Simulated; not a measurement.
# CH₆BNO: a spread of methods and bases, part 2 of 2

Gaussian basis; the settings change from run to run. The steps go on from the part before.

## Step 7: SPW92/def2-SVP

Options: charge -1, multiplicity 2.

in.yaml

```yaml
crystal:
  periodic: [false, false, false]
  atoms:
    - {symbol: C, position_ang: [-0.968838, 0.700537, -0.137491]}
    - {symbol: B, position_ang: [0.364890, -0.143030, -0.097626]}
    - {symbol: N, position_ang: [0.612711, -1.099060, 0.899574]}
    - {symbol: O, position_ang: [1.352589, 0.021524, -1.045865]}
    - {symbol: H, position_ang: [-1.506469, 0.537347, -1.077628]}
    - {symbol: H, position_ang: [-1.656673, 0.463691, 0.676899]}
    - {symbol: H, position_ang: [-0.754654, 1.773244, -0.083261]}
    - {symbol: H, position_ang: [1.460989, -1.637725, 0.926803]}
    - {symbol: H, position_ang: [-0.034352, -1.301332, 1.637871]}
    - {symbol: H, position_ang: [1.129807, 0.684815, -1.699296]}
basis:
  gaussian: {orbitals: def2-SVP}
total_charge: -1
magnetization: {spin_polarized: true, initial_magnetization: 1}
hamiltonian: {xc: {name: SPW92}}
output: {forces: true}
```

Command:

```sh
$ dft run in.yaml --threads 2 --pin off --events-out ev --progress --plain --max-ram 32768MiB --backend cpu
```

Standard output, shortened:

```text
Functional definition: SPW92
  name "SPW92"
  cite "Dirac, Proc. Camb. Phil. Soc. 26, 376 (1930) doi:10.1017/S0305004100016108"
  cite "Slater, Phys. Rev. 81, 385 (1951) doi:10.1103/PhysRev.81.385"
  cite "Perdew & Wang, Phys. Rev. B 45, 13244 (1992) doi:10.1103/PhysRevB.45.13244"
[...]
975 factors; their error is unknown
[...]
mean field -5299.08103730 eV, -194.7376362745 hartree, gradient 2.3e-5 eV, S^2 0.750467; 2 other end points of the search recorded, 0 dependent functions left out
[...]
reference -5299.08106848 eV, -194.7376374204 hartree; 17, 16 occupied and 69, 70 virtual orbitals, 975 factors
Total energy: -5299.08106848 eV, -194.7376374204 hartree
Atom 0 at    -0.968838     0.700537    -0.137491 Å, force     0.646969    -0.486860     0.115845 eV/Å
Atom 1 at     0.364890    -0.143030    -0.097626 Å, force     0.278723     0.199976    -0.459195 eV/Å
Atom 2 at     0.612711    -1.099060     0.899574 Å, force     0.027405     0.726918    -0.920326 eV/Å
Atom 3 at     1.352589     0.021524    -1.045865 Å, force     0.682451    -1.703087     1.594597 eV/Å
Atom 4 at    -1.506469     0.537347    -1.077628 Å, force    -0.270611    -0.096904    -0.870160 eV/Å
Atom 5 at    -1.656673     0.463691     0.676899 Å, force    -0.673346    -0.371091     0.969394 eV/Å
Atom 6 at    -0.754654     1.773244    -0.083261 Å, force     0.309914     0.857461    -0.103504 eV/Å
Atom 7 at     1.460989    -1.637725     0.926803 Å, force     1.096803    -0.609631    -0.071914 eV/Å
Atom 8 at    -0.034352    -1.301332     1.637871 Å, force    -1.334070    -0.275788     1.347216 eV/Å
Atom 9 at     1.129807     0.684815    -1.699296 Å, force    -0.764238     1.759005    -1.601952 eV/Å
Dipole moment:     0.176252    -0.156341     0.060447 e Å
```

Wall time 2 s (2 threads, shared host).

Largest force 2.499 eV/Å, ⟨S²⟩ 0.750.

## Step 8: PBE-QIDH/cc-pVTZ-DK

Set apart from the defaults: atoms shaken by 0.15 Å, a point charge of 0.50 e beside it, high accuracy, the search for lower states set to light.

in.yaml

```yaml
crystal:
  periodic: [false, false, false]
  atoms:
    - {symbol: C, position_ang: [-1.064859, 0.404351, -0.134970]}
    - {symbol: B, position_ang: [0.446635, -0.375528, -0.304756]}
    - {symbol: N, position_ang: [0.678083, -1.176623, 0.896275]}
    - {symbol: O, position_ang: [1.273876, 0.000103, -1.126449]}
    - {symbol: H, position_ang: [-1.368591, 0.507747, -1.005728]}
    - {symbol: H, position_ang: [-1.444643, 0.412493, 0.693155]}
    - {symbol: H, position_ang: [-0.938691, 1.801809, -0.102078]}
    - {symbol: H, position_ang: [1.330731, -1.636904, 0.980103]}
    - {symbol: H, position_ang: [0.082666, -1.544925, 1.755854]}
    - {symbol: H, position_ang: [1.297422, 0.653110, -1.734098]}
basis:
  gaussian: {orbitals: cc-pVTZ-DK, point_charges: [{charge: 0.50, position_ang: [4.768, -0.530, 0.214]}]}
hamiltonian: {xc: {name: PBE-QIDH}}
accuracy: high
scf: {lower_state_search: light}
output: {forces: true}
```

Same command.

Standard output, shortened:

```text
Functional definition: PBE-QIDH
  name "PBE-QIDH"
  cite "Brémond, Sancho-García, Pérez-Jiménez & Adamo, J. Chem. Phys. 141, 031101 (2014) doi:10.1063/1.4890314"
  cite "Perdew, Burke & Ernzerhof, Phys. Rev. Lett. 77, 3865 (1996) doi:10.1103/PhysRevLett.77.3865"
[...]
3626 factors; integrals over basis functions are off by at most 5.6e-9 eV
[...]
mean field -5335.65348815 eV, -196.0816490538 hartree, gradient 1.1e-8 eV, S^2 0.000000; 0 other end points of the search recorded, 0 dependent functions left out
4 core orbitals not correlated: weight in the atoms' cores, before any rotation towards them, 1.000 or more for the frozen orbitals, at most 0.000 for the correlated occupied ones
reference -5335.65348935 eV, -196.0816490977 hartree; 12, 12 occupied and 188, 188 virtual orbitals, 3626 factors
second order -22.29230989 eV of doubles, -0.00000000 eV of singles
[...]
Relativity: scalar
Atom 0 at    -1.064859     0.404351    -0.134970 Å, force    10.900817     3.869855    -2.165104 eV/Å
Atom 1 at     0.446635    -0.375528    -0.304756 Å, force    -8.526222     0.385768     8.464250 eV/Å
Atom 2 at     0.678083    -1.176623     0.896275 Å, force   -15.114338     8.430742    -0.178878 eV/Å
Atom 3 at     1.273876     0.000103    -1.126449 Å, force     6.533575    -1.943549    -2.537348 eV/Å
Atom 4 at    -1.368591     0.507747    -1.005728 Å, force    -4.917394    -0.110050    -7.580303 eV/Å
Atom 5 at    -1.444643     0.412493     0.693155 Å, force    -5.406961    -1.207964     8.443068 eV/Å
Atom 6 at    -0.938691     1.801809    -0.102078 Å, force     0.726796    -3.745475     0.014192 eV/Å
Atom 7 at     1.330731    -1.636904     0.980103 Å, force    15.752882   -10.455589     1.371837 eV/Å
Atom 8 at     0.082666    -1.544925     1.755854 Å, force     0.777362     2.021353    -3.432065 eV/Å
Atom 9 at     1.297422     0.653110    -1.734098 Å, force    -0.663698     2.738260    -2.388555 eV/Å
Dipole moment:     0.007590    -0.052724    -0.109751 e Å
```

Run time: 56 s. Hardware: 2 threads, shared host; peak memory 1.2 GiB.

Largest force 18.957 eV/Å, dipole 0.59 D.

## Step 9: r2SCANh/aug-cc-pVTZ

Set apart from the defaults: charge +1, multiplicity 2, atoms shaken by 0.15 Å, D3(BJ) dispersion.

in.yaml

```yaml
crystal:
  periodic: [false, false, false]
  atoms:
    - {symbol: C, position_ang: [-1.323866, 0.768447, -0.469174]}
    - {symbol: B, position_ang: [0.256562, -0.270158, 0.201869]}
    - {symbol: N, position_ang: [0.473973, -1.273708, 0.974580]}
    - {symbol: O, position_ang: [1.542046, 0.088027, -0.979416]}
    - {symbol: H, position_ang: [-1.557019, 0.542720, -1.045927]}
    - {symbol: H, position_ang: [-1.518284, 0.444011, 0.783541]}
    - {symbol: H, position_ang: [-0.816055, 1.726388, -0.134807]}
    - {symbol: H, position_ang: [1.353036, -1.843860, 0.941657]}
    - {symbol: H, position_ang: [0.205433, -1.342213, 1.820275]}
    - {symbol: H, position_ang: [0.943784, 0.713862, -1.653171]}
basis:
  gaussian: {orbitals: aug-cc-pVTZ}
total_charge: 1
magnetization: {spin_polarized: true, initial_magnetization: 1}
hamiltonian: {xc: {name: r2SCANh}, dispersion: d3bj}
output: {forces: true}
```

Launched as before.

Standard output, shortened:

```text
Warning: the engine holds no damping parameters fitted to this dispersion correction and functional, so the run takes those fitted to r2scanh beside the three-body term, which d3bj leaves out (hamiltonian.dispersion, under Limitations)
Functional definition: r2SCANh
  name "r2SCANh"
  cite "Bursch, Neugebauer, Ehlert & Grimme, J. Chem. Phys. 156, 134105 (2022) doi:10.1063/5.0086040"
  cite "Furness, Kaplan, Ning, Perdew & Sun, J. Phys. Chem. Lett. 11, 8208 (2020) doi:10.1021/acs.jpclett.0c02405"
  cite "Furness, Kaplan, Ning, Perdew & Sun, J. Phys. Chem. Lett. 11, 9248 (2020) doi:10.1021/acs.jpclett.0c03077"
  parent r2scan
[...]
1240 factors; their error is unknown
[...]
mean field -5327.33373673 eV, -195.7759038282 hartree, gradient 3.1e-5 eV, S^2 0.778611; 2 other end points of the search recorded, 0 dependent functions left out
[...]
reference -5327.33375409 eV, -195.7759044662 hartree; 16, 15 occupied and 306, 307 virtual orbitals, 1240 factors
Total energy: -5327.38012864 eV, -195.7776086994 hartree
Atom 0 at    -1.323866     0.768447    -0.469174 Å, force    25.220676    21.070835    59.364630 eV/Å
Atom 1 at     0.256562    -0.270158     0.201869 Å, force     2.020602     2.937305    -6.670178 eV/Å
Atom 2 at     0.473973    -1.273708     0.974580 Å, force     4.280023    -2.384692    -3.826188 eV/Å
Atom 3 at     1.542046     0.088027    -0.979416 Å, force    -6.603508     2.173283     0.494781 eV/Å
Atom 4 at    -1.557019     0.542720    -1.045927 Å, force   -21.697612   -20.789534   -52.244104 eV/Å
Atom 5 at    -1.518284     0.444011     0.783541 Å, force    -0.526478    -0.038565    -3.870847 eV/Å
Atom 6 at    -0.816055     1.726388    -0.134807 Å, force    -1.275695    -0.636128    -2.084792 eV/Å
Atom 7 at     1.353036    -1.843860     0.941657 Å, force    -0.911606     0.858927    -0.724377 eV/Å
Atom 8 at     0.205433    -1.342213     1.820275 Å, force    -3.343439    -0.821852     7.559200 eV/Å
Atom 9 at     0.943784     0.713862    -1.653171 Å, force     2.837036    -2.369579     2.001875 eV/Å
Dipole moment:    -0.551597     0.087459     0.432465 e Å
```

Wall time 35 s (2 threads, shared host); peak memory 1.1 GiB.

Largest force 67.854 eV/Å, ⟨S²⟩ 0.779.

## Step 10: B3LYP5/6-31++G**

This run has coordinates scaled by 1.05.

in.yaml

```yaml
crystal:
  periodic: [false, false, false]
  atoms:
    - {symbol: C, position_ang: [-1.017280, 0.735564, -0.144365]}
    - {symbol: B, position_ang: [0.383134, -0.150182, -0.102508]}
    - {symbol: N, position_ang: [0.643347, -1.154013, 0.944552]}
    - {symbol: O, position_ang: [1.420218, 0.022600, -1.098158]}
    - {symbol: H, position_ang: [-1.581792, 0.564214, -1.131509]}
    - {symbol: H, position_ang: [-1.739507, 0.486876, 0.710744]}
    - {symbol: H, position_ang: [-0.792386, 1.861906, -0.087424]}
    - {symbol: H, position_ang: [1.534039, -1.719611, 0.973144]}
    - {symbol: H, position_ang: [-0.036070, -1.366399, 1.719764]}
    - {symbol: H, position_ang: [1.186297, 0.719056, -1.784261]}
basis:
  gaussian: {orbitals: "6-31++G**"}
hamiltonian: {xc: {name: B3LYP5}}
output: {forces: true}
```

Launched as before.

Standard output, shortened:

```text
Functional definition: B3LYP5
  name "B3LYP5"
  cite "Stephens, Devlin, Chabalowski & Frisch, J. Phys. Chem. 98, 11623 (1994) doi:10.1021/j100096a001"
  cite "Becke, Phys. Rev. A 38, 3098 (1988) doi:10.1103/PhysRevA.38.3098"
  cite "Lee, Yang & Parr, Phys. Rev. B 37, 785 (1988) doi:10.1103/PhysRevB.37.785"
  cite "Vosko, Wilk & Nusair, Can. J. Phys. 58, 1200 (1980) doi:10.1139/p80-159"
[...]
1019 factors; integrals over basis functions are off by at most 1.0e-3 eV
[...]
mean field -5348.29252810 eV, -196.5461252046 hartree, gradient 7.3e-5 eV, S^2 0.000000; 0 other end points of the search recorded, 0 dependent functions left out
[...]
reference -5348.29284478 eV, -196.5461368426 hartree; 16, 16 occupied and 96, 96 virtual orbitals, 1019 factors
Total energy: -5348.29284478 eV, -196.5461368426 hartree
Atom 0 at    -1.017280     0.735564    -0.144365 Å, force    -0.056123     0.092343    -0.072152 eV/Å
Atom 1 at     0.383134    -0.150182    -0.102508 Å, force     0.512766    -0.404033     0.112956 eV/Å
Atom 2 at     0.643347    -1.154013     0.944552 Å, force     0.007118     0.251370    -0.317453 eV/Å
Atom 3 at     1.420218     0.022600    -1.098158 Å, force    -1.823486     0.918604     0.236970 eV/Å
Atom 4 at    -1.581792     0.564214    -1.131509 Å, force     0.717571     0.216629     1.275361 eV/Å
Atom 5 at    -1.739507     0.486876     0.710744 Å, force     0.951137     0.315235    -1.110912 eV/Å
Atom 6 at    -0.792386     1.861906    -0.087424 Å, force    -0.295275    -1.448051    -0.064008 eV/Å
Atom 7 at     1.534039    -1.719611     0.973144 Å, force    -1.541527     0.979625    -0.050006 eV/Å
Atom 8 at    -0.036070    -1.366399     1.719764 Å, force     1.187148     0.375676    -1.360430 eV/Å
Atom 9 at     1.186297     0.719056    -1.784261 Å, force     0.340672    -1.297398     1.349674 eV/Å
Dipole moment:    -0.201061     0.052202     0.086714 e Å
```

Run time: 2.6 s. Hardware: 2 threads, shared host.

Largest force 2.056 eV/Å, dipole 1.08 D.

## Step 11: The runs in one table

```csv
level,charge,multiplicity,geometry,functions,energy (eV),time
PBE/cc-pVDZ,0,1,relaxed,86,-5344.599,4.3 s
SPW92/aug-pcseg-2,0,1,shaken,322,-5305.938,5.5 s
wB97X/aug-pcseg-2,0,1,relaxed,322,-5352.191,16 s
r2SCAN50/pcseg-2,0,1,scaled,204,-5338.712,20 s
B2GP-PLYP/6-31G*,0,3,relaxed,72,-5335.884,3.7 s
SPW92/def2-SVP,-1,2,relaxed,86,-5299.081,2 s
PBE-QIDH/cc-pVTZ-DK,0,1,"shaken, point charge",204,-5343.084,56 s
r2SCANh/aug-cc-pVTZ,1,2,shaken,322,-5327.380,35 s
B3LYP5/6-31++G**,0,1,scaled,112,-5348.293,2.6 s
```

## Step 12: Results

The summary covers parts 1 to 2.

| quantity | value |
| --- | --- |
| runs | 9 |
| quickest | SPW92/def2-SVP, 2 s |
| slowest | PBE-QIDH/cc-pVTZ-DK, 56 s |
| spread of total energies, same state and geometry | 7.6 eV |

In words: Run time spans a factor of 29, from SPW92/def2-SVP to PBE-QIDH/cc-pVTZ-DK. The jobs differ in tasks and options as well as level. The totals spread over 8 eV; they can't be compared across methods or bases. At the PBE0-D4/def2-TZVP geometry and in the same state, runs without warnings or point charges leave forces up to 0.91 eV/Å (PBE/cc-pVDZ), against 7.9 eV/Å where the atoms were moved.
